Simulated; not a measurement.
# NaTiO2 (R-3m): equation of state with a fit from a Python script

Where is the equilibrium volume of NaTiO2 (R-3m), and how stiff is it? A script is to give an equation of state with a fit; the system is NaTiO2 (R-3m).

Program: an electronic-structure code, driven from Python. Level of theory: DFT r2SCAN, plane waves, PAW. These are calculated values, not measurements.

### 1 The system

Symmetry: R-3m, No. 166, trigonal system. Conventional cell: a = 3.013 Å, b = 3.013 Å, c = 16.197 Å, α = 90.00°, β = 90.00°, γ = 120.00°. Around Na (site symmetry -3m) lie 6 O at 2.35 Å. Around Ti (site symmetry -3m) lie 6 O at 2.07 Å. O (site symmetry 3m) has 3 Ti at 2.07 Å and 3 Na at 2.35 Å as nearest neighbours.

The script holds or builds the structure itself.

### 2 The script

eos_natio2.py reads:

```python
import dft as az
from ase.eos import EquationOfState
from ase.units import GPa
import numpy as np

vectors0 = np.array([
    [1.50659, 0.86983, 5.39905],
    [-1.50659, 0.86983, 5.39905],
    [0.0, -1.73966, 5.39905],
])
sites = [
    ('Na', (0.0, 0.0, 0.0)),
    ('Ti', (0.5, 0.5, 0.5)),
    ('O', (0.7638, 0.7638, 0.7638)),
    ('O', (0.2362, 0.2362, 0.2362)),
]


def build(cell):
    crystal = az.Crystal(lattice=az.Lattice.of(cell))
    for symbol, position in sites:
        crystal = crystal.atom(symbol, position)
    return crystal

volumes, energies = [], []
for scale in np.linspace(0.88, 1.12, 7):
    cell = vectors0 * scale ** (1 / 3)
    model = (
        build(cell).calculation()
        .functional('r2scan')
        .occupations('Fermi-Dirac', width=0.1)
        .pseudopotentials('paw')
        .basis(600)
        .kpoints(9, 9, 9)
    )
    rep = model.run(threads=1).report
    volumes.append(abs(np.linalg.det(cell)) / len(sites))
    energies.append(rep['free_energy_ev'] / len(sites))
    print(f'V = {volumes[-1]:8.4f} A^3/atom  F = {energies[-1]:.5f} eV/atom')

eos = EquationOfState(volumes, energies, eos='vinet')
v0, e0, bulk = eos.fit()
print(f'V0 = {v0:.4f} A^3/atom, E0 = {e0:.5f} eV/atom, B = {bulk / GPa:.1f} GPa')
eos.plot('eos.png')
```

### 3 Running it

Launch:

```bash
$ python eos_natio2.py
```

What it wrote:

```text
V =   9.3394 A^3/atom  F = -1283.85310 eV/atom
V =   9.7640 A^3/atom  F = -1283.90498 eV/atom
V =  10.1885 A^3/atom  F = -1283.93004 eV/atom
V =  10.6130 A^3/atom  F = -1283.93352 eV/atom
V =  11.0375 A^3/atom  F = -1283.91961 eV/atom
V =  11.4620 A^3/atom  F = -1283.89170 eV/atom
V =  11.8866 A^3/atom  F = -1283.85249 eV/atom
V0 = 10.4750 A^3/atom, E0 = -1283.93450 eV/atom, B = 173.3 GPa
```

It took 75 s on 1 thread of Arm Neoverse V1, shared host; peak memory 0.57 GiB.

### 4 The runs side by side

The 7 runs, in the order started:

```
run  volume (Å³/atom)  energy from run 4 (meV/atom)  SCF cycles  CPU time (s)
  1             9.339                         80.42           7             9
  2             9.764                         28.54           7            10
  3            10.188                          3.48           7            10
  4            10.613                          0.00           7            10
  5            11.038                         13.90           7            11
  6            11.462                         41.82           7            11
  7            11.887                         81.03           7            11
```

Energies are free energies F = E - TS of the smeared occupations. 

### 5 Summary of results

| quantity | value |
| --- | --- |
| runs compared | 7 |
| range of energy | 81.03 meV/atom |
| lowest point, volume (Å³/atom) | 10.613 |
| equilibrium volume (fit) | 10.47 Å³/atom |
| bulk modulus (fit) | 173 GPa |

A third-order Birch-Murnaghan fit through the 7 points (the script's own form differs a little) has its minimum at 10.47 Å³ an atom, 1.3 % below the typed cell, with a bulk modulus of 173 GPa and dB/dP = 4.3. From that minimum the energy rises by 81.4 meV an atom on the compressed side and 82.0 meV on the expanded side. The cell holds an odd number of electrons and is run without spin, so a magnetic state may lie lower. Shape and fractional positions are held along the curve, so the bulk modulus is an upper value where they are free to relax. For a metal this k-point mesh is coarse: on a finer one energies can move by several to tens of meV an atom and pressures by half a GPa or more, differences at one mesh by less. This cell is a computed structure, which may not be the phase found in nature.
